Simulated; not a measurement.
# FePt3 (Pm-3m): from the listed cell to zero pressure, part 2 of 2

Aim: the volume at which the pressure of FePt3 (Pm-3m) vanishes.

DFT PBE, scalar-relativistic, plane waves, PAW. Earlier steps stand in the parts before.

## Step 4: Next volume, run 3

File input.yaml:

```yaml
crystal:
  lattice:
    - [3.9115762022, 0.0, 0.0]
    - [0.0, 3.9115762022, 0.0]
    - [0.0, 0.0, 3.9115762022]
  atoms:
    - { symbol: Fe, position: [0.0, 0.0, 0.0], spin: 3.68 }
    - { symbol: Pt, position: [0.0, 0.5, 0.5] }
    - { symbol: Pt, position: [0.5, 0.0, 0.5] }
    - { symbol: Pt, position: [0.5, 0.5, 0.0] }
basis:
  ecutwfc: 420
  ecutrho_ratio: 4
kpoints:
  mp_grid: { grid: [10, 10, 10] }
hamiltonian:
  xc: pbe
scf:
  occupations: { method: gaussian, width: 0.05 }
output:
  forces: true
  stress: true
  eigenvalues: true
  populations: true
magnetization:
  spin_polarized: true
```

Launch:

```bash
$ dft run input.yaml --threads 4 --pin off --max-ram 10240MiB --backend cpu --events-out ev --progress --plain --runs-dir out
```

Log:

```text
Warning: RAYON_NUM_THREADS=4 ignored (pool sized by the plan → 4); use --threads N
Engine: dft, aarch64-unknown-linux-gnu
Pseudopotentials: kind: paw
Pseudopotential: Fe, paw, valence charge 16, recommended cutoff 420 eV (normal), Fe.paw
Pseudopotential: Pt, paw, valence charge 18, recommended cutoff 420 eV (normal), Pt.paw
Functional definition: PBE
  parameter kappa = 0.804
  parameter beta = 0.06672455060314922
  exchange = pbe_x(kappa = kappa, mu = beta*pi^2/3)
  correlation = pbe_c(beta = beta)
Crystal: 4 atoms, lattice volume = 59.849 Å³
Basis set: ecut = 420 eV, 1189 PW (Γ), exchange–correlation on 54×54×54 points (8 copies of the dense FFT grid, shifted against one another)
Bands: 45, of which v1, the nominal top of the filled ones, is band 35 counted from 1 (34 counted from 0)
Symmetry: 48 space group operations
Space group: Pm-3m (ITA 221), of the structure as read, at distance tolerance 3.9e-5 Å
Magnetic group: BNS 221.92 (UNI 1594), of the structure as read, at distance tolerance 3.9e-5 Å
k-points: 56 of 1000
Non-local potential: Fe, projectors of the file, l = 0: 3, l = 1: 2, l = 2: 3, l = 3: 1
Non-local potential: Pt, projectors of the file, l = 0: 3, l = 1: 2, l = 2: 2, l = 3: 1
PAW form: soft (Blöchl's): semilocal exchange-correlation on the pseudo side does not see the compensation charge
PAW one-centre angular grid: Fe, 590 points (default); XC on 64 Gauss nodes
PAW one-centre angular grid: Pt, 590 points (default); XC on 64 Gauss nodes
Initial density: superposition of atomic densities (chi_scale 0.1, normalization cell)
Starting moments: Σ|m| = 3.68 μB on 1 of 4 sites
Initial wavefunctions: pseudopotential atomic-orbital guess
Functional: x = pbe(κ = 0.804, μ = 0.2195149727645171), c = pbe(β = 0.06672455060314922)
SCF iter   1: F=—  HF=-42051.181303 eV  |F-HF|=—  |Δ(HF+E_count)|=         —  Δρ=6.34e-2 (↑3.91e-2 ↓6.34e-2)  dr2=7.18e0  dr2_m=1.60e-1  M=3.744 μB ∫|m|=3.809 μB  β_m=0.30  ethr=3.10e-3  ⟨swp⟩=5.7  Hψ=16722  notcnv=0  defer=10
Mixer restart at iter 1: flushing history
preconditioner: auto → Kerker (q_TF=auto, 2.800 Å⁻¹)  [metal: Δε(μ)=0.006 eV  Ē_g=8.886 eV  σ=0.050 eV  W_gap=0.07  n_scr=26 (ndim 8)  ℏωp=29.6 eV  f_vac=0.000  D(μ)=6.52/eV (n_scr^D=80)]
spin=Collinear: Kerker preconditioning applied to the charge; magnetization (m = ρ↑ − ρ↓) channel mixes plain (no charge-response kernel on spin).
SCF iter   2: F=—  HF=-42050.663222 eV  |F-HF|=—  |Δ(HF+E_count)|=   5.18e-1  Δρ=4.03e-2 (↑2.15e-2 ↓4.03e-2)  dr2=2.49e0  dr2_m=7.10e-2  M=3.965 μB ∫|m|=4.047 μB  β_m=0.49  ethr=3.10e-3  ⟨swp⟩=2.1  Hψ=6887  notcnv=0  defer=381
SCF iter   3: F=—  HF=-42050.292266 eV  |F-HF|=—  |Δ(HF+E_count)|=   3.71e-1  Δρ=1.09e-2 (↑9.18e-3 ↓1.09e-2)  dr2=1.05e-1  dr2_m=2.53e-2  M=4.203 μB ∫|m|=4.322 μB  β_m=0.56  ethr=3.10e-3  ⟨swp⟩=2.0  Hψ=7713  notcnv=0  defer=378
SCF iter   4: F=—  HF=-42050.312395 eV  |F-HF|=—  |Δ(HF+E_count)|=         —  Δρ=6.94e-3 (↑5.16e-3 ↓6.94e-3)  dr2=1.86e-2  dr2_m=1.14e-2  M=4.332 μB ∫|m|=4.481 μB  β_m=0.56  ethr=1.50e-4  ⟨swp⟩=2.2  Hψ=8539  notcnv=0  defer=375
Mixer restart at iter 4: flushing history
SCF iter   5: F=—  HF=-42050.316687 eV  |F-HF|=—  |Δ(HF+E_count)|=   4.29e-3  Δρ=3.34e-3 (↑3.31e-3 ↓3.34e-3)  dr2=4.59e-3  dr2_m=4.02e-3  M=4.345 μB ∫|m|=4.505 μB  β_m=0.74  ethr=2.66e-5  ⟨swp⟩=2.0  Hψ=8792  notcnv=0  defer=375
SCF iter   6: F=—  HF=-42050.319274 eV  |F-HF|=—  |Δ(HF+E_count)|=   2.59e-3  Δρ=3.18e-3 (↑1.57e-3 ↓3.18e-3)  dr2=8.36e-3  dr2_m=9.64e-4  M=4.381 μB ∫|m|=4.552 μB  β_m=0.68  ethr=6.56e-6  ⟨swp⟩=2.0  Hψ=9274  notcnv=0  defer=375
SCF iter   7: F=—  HF=-42050.319907 eV  |F-HF|=—  |Δ(HF+E_count)|=   6.33e-4  Δρ=7.44e-4 (↑3.34e-4 ↓7.44e-4)  dr2=6.08e-4  dr2_m=9.17e-5  M=4.384 μB ∫|m|=4.561 μB  β_m=0.84  ethr=6.56e-6  ⟨swp⟩=2.0  Hψ=9074  notcnv=0  defer=375
SCF iter   8: F=—  HF=-42050.319835 eV  |F-HF|=—  |Δ(HF+E_count)|=   7.15e-5  Δρ=3.12e-4 (↑8.29e-5 ↓3.12e-4)  dr2=4.58e-5  dr2_m=1.17e-5  M=4.381 μB ∫|m|=4.559 μB  β_m=0.92  ethr=8.68e-7  ⟨swp⟩=1.9  Hψ=6535  notcnv=0  defer=375
SCF iter   9: F=—  HF=-42050.319874 eV  |F-HF|=—  |Δ(HF+E_count)|=   3.83e-5  Δρ=2.01e-4 (↑4.33e-5 ↓2.01e-4)  dr2=2.99e-5  dr2_m=3.96e-6  M=4.381 μB ∫|m|=4.558 μB  β_m=0.96  ethr=6.54e-8  ⟨swp⟩=1.8  Hψ=6129  notcnv=0  defer=368
SCF iter  10: F=—  HF=-42050.319877 eV  |F-HF|=—  |Δ(HF+E_count)|=   2.92e-6  Δρ=3.49e-5 (↑1.03e-5 ↓3.49e-5)  dr2=8.81e-7  dr2_m=1.72e-7  M=4.382 μB ∫|m|=4.559 μB  β_m=0.98  ethr=4.26e-8  ⟨swp⟩=2.0  Hψ=7163  notcnv=0  defer=368
SCF iter  11: F=—  HF=-42050.319877 eV  |F-HF|=—  |Δ(HF+E_count)|=   1.17e-7  Δρ=5.44e-6 (↑3.62e-6 ↓5.44e-6)  dr2=4.25e-8  dr2_m=1.08e-9  M=4.382 μB ∫|m|=4.559 μB  β_m=0.99  ethr=1.26e-9  ⟨swp⟩=1.8  Hψ=5879  notcnv=0  defer=368
SCF iter  12: F=—  HF=-42050.319877 eV  |F-HF|=—  |Δ(HF+E_count)|=   2.52e-9  Δρ=2.87e-6 (↑7.65e-7 ↓2.87e-6)  dr2=9.58e-9  dr2_m=9.12e-10  M=4.382 μB ∫|m|=4.559 μB  β_m=0.99  ethr=6.07e-11  ⟨swp⟩=2.1  Hψ=6321  notcnv=0  defer=368
SCF iter  13: F=-42050.319877 eV  HF=-42050.319877 eV  |F-HF|=4.52e-8  |Δ(HF+E_count)|=   2.21e-9  Δρ=6.83e-6 (↑1.36e-6 ↓6.83e-6)  dr2=4.86e-8  dr2_m=4.69e-9  M=4.382 μB ∫|m|=4.559 μB  ethr=1.37e-11  ⟨swp⟩=6.5  Hψ=15543  notcnv=0
SCF 1 converged in 13 iterations: F = -42050.319877 eV  dr2 = 4.86e-8
SCF converged after 13 iterations
Magnetization: 4.3817 μB (37.1908 up, 32.8092 down)
Absolute magnetization: 4.5596 μB (∫|ρ↑−ρ↓|, with the PAW one-centre terms)
Spin contamination: 0.1058 ħ² per cell (⟨S²⟩ above its minimum at these occupations)
Per-site moments (μB) at R_I (Å): [(3.315693362126937, 1.140934598802711), (0.3744311607690113, 1.140934598802711), (0.3744311607690108, 1.140934598802711), (0.3744311607690099, 1.140934598802711)]
Free energy (F): -42050.319877 eV
Harris-Foulkes:  -42050.319877 eV  (|F-HF|=4.52e-8)
Internal energy: -42050.314714 eV  (E = F + TS)
E sigma→0 (E₀):  -42050.317295 eV
Entropy (-TS):   -0.005163 eV (-1.291 meV/atom)
Fermi energy:    21.285963 eV
--- Per-component energies (eV) ---
  E_band       = -685.952781
  E_kinetic    = 2255.146929
  E_local      = -6753.179374  (includes V_loc(G=0)·N_el)
  E_nonlocal   = 822.560132
  E_hartree    = 2607.542496
  E_xc         = -901.774141
  E_vxc        = -1058.331328  (∫ρ·V_xc dr)
  E_paw        = -29730.260494  (= ΣΔE_a)
  E_vpaw       = -1167.230490  (= ΣTr[D̂ρ^β])
  E_aug_tail   = 0.001560  (compensation charges beyond the density's cutoff)
  E_ewald      = -10350.351824
  E_smearing   = -0.005163  (= −TS)
  E_closure    = -0.000000  (closes the sum)
  Σ components = -42050.319877   (vs F -42050.319877, Δ=0.00e0)
--- Forces (eV/Å), atoms counted from 1 ---
  atom   1  Fe    -0.00000000     0.00000000    -0.00000000
  atom   2  Pt     0.00000000     0.00000000     0.00000000
  atom   3  Pt    -0.00000000    -0.00000000     0.00000000
  atom   4  Pt    -0.00000000    -0.00000000    -0.00000000
  max |Σ_I F_I| component: 4.47e-29 eV/Å
--- Stress (GPa, compression-positive) ---
       -0.056001       0.000000       0.000000
        0.000000      -0.056001       0.000000
       -0.000000       0.000000      -0.056001
  P = ⅓ Tr σ = -0.0560 GPa (-0.560 kbar)
--- Band table (eV; the first three rows and the last of 112) ---
  k-point 0 ↑: bands = ["-77.3642", "-77.3297", "-77.3297", "-68.4341", "-34.4617", "-34.4617", "-34.4617", "-31.7640", "-31.7640", "-31.7640", "-31.5508", "-31.5508", "-31.5508", "-31.4398", "-31.4398", "-31.4398", "11.4176", "14.1964", "14.7453", "14.7453", "14.9853", "14.9853", "14.9853", "17.4795", "17.4795", "17.4795", "18.7777", "18.7777", "20.1746", "20.1746", "20.1746", "20.3949", "20.3949", "21.1720", "21.6420", "21.6420", "21.6420", "22.8242", "22.8242", "22.8242", "29.2813", "29.2813", "30.4649", "31.9109", "31.9109"]
  k-point 1 ↑: bands = ["-77.3635", "-77.3305", "-77.3297", "-68.4341", "-34.4616", "-34.4616", "-34.4616", "-31.7596", "-31.7596", "-31.7566", "-31.5520", "-31.5520", "-31.5511", "-31.4484", "-31.4432", "-31.4432", "11.5462", "14.2793", "14.7851", "14.8414", "15.0324", "15.0589", "15.0589", "17.4135", "17.5313", "17.5313", "18.7173", "18.7941", "19.9035", "19.9035", "20.1672", "20.2616", "20.3700", "21.0598", "21.1419", "21.1419", "21.6424", "22.2044", "23.5386", "23.5386", "29.2264", "29.3941", "30.8178", "31.9797", "31.9797"]
  k-point 2 ↑: bands = ["-77.3613", "-77.3326", "-77.3297", "-68.4341", "-34.4612", "-34.4612", "-34.4612", "-31.7476", "-31.7476", "-31.7352", "-31.5558", "-31.5558", "-31.5519", "-31.4730", "-31.4522", "-31.4522", "11.9228", "14.5070", "14.8898", "15.1145", "15.1695", "15.2782", "15.2782", "17.2267", "17.6855", "17.6855", "18.5472", "18.8402", "19.2051", "19.2051", "19.8816", "20.1490", "20.2801", "20.5102", "20.5102", "20.7594", "20.9043", "21.6432", "24.7384", "24.7384", "28.9881", "29.0775", "31.7783", "31.7783", "32.2442"]
  k-point 55 ↓: bands = ["-77.1166", "-77.1166", "-77.1166", "-64.6539", "-31.6200", "-31.4591", "-31.4591", "-31.4591", "-31.2031", "-31.2031", "-31.1607", "-31.1607", "-31.1607", "-30.7441", "-30.7441", "-30.7441", "14.6185", "14.6461", "14.6461", "14.6461", "17.5350", "17.5350", "17.5350", "18.3807", "18.3807", "18.3807", "19.0971", "19.0971", "20.6332", "20.6332", "20.6332", "20.8537", "21.5006", "21.5006", "21.5006", "22.0450", "22.0450", "22.0450", "22.2898", "22.2898", "26.7133", "26.7133", "26.7133", "28.5003", "36.0087"]
--- Löwdin populations: 4 sites ---
  site symbol       q [e]    m [muB]
     0     Fe     15.3981     3.2663
     1     Pt     17.9704     0.3982
     2     Pt     17.9704     0.3982
     3     Pt     17.9704     0.3982
  spilling = 0.009865 (of n_electrons = 70.000000)
```

Run time: 7.7 s. Hardware: 4 threads of Arm Neoverse V1, shared host; peak memory 0.55 GiB.

In short: volume 14.962 Å³/atom, pressure -0.06 GPa, metallic, moments in the atoms' spheres Fe 3.32; Pt 0.37 μB.

## Step 5: The runs together

| run | functional | volume (Å³/atom) | pressure (GPa) | energy from the first of its functional (meV/atom) | k mesh |
| --- | --- | --- | --- | --- | --- |
| 1 | PBE | 14.423 | 9.04 | 0.0 | 10×10×10 |
| 2 | PBE | 15.293 | -4.71 | -9.6 | 10×10×10 |
| 3 | PBE | 14.962 | -0.06 | -14.6 | 10×10×10 |

## Step 6: Outcome

The summary covers parts 1 to 2. Changes of volume or cell count from the first structure of part 1.

```
              quantity                                                                      value
                volume                                                             14.962 Å³/atom
              pressure                                                                  -0.06 GPa
     conventional cell  a = 3.912 Å, b = 3.912 Å, c = 3.912 Å, α = 90.00°, β = 90.00°, γ = 90.00°
       gap on the mesh                                                               none (metal)
moments in the spheres                                                        Fe 3.32; Pt 0.37 μB
```

**Reading.** The volume went from 14.42 to 14.96 Å³/atom (+3.7 %), where 0.06 GPa is left. Only the order of the starting moments is followed; others weren't tried in this session. Spin–orbit coupling is left out, though the cell holds Pt; in elements this heavy it can shift levels and gaps by tenths of an eV.
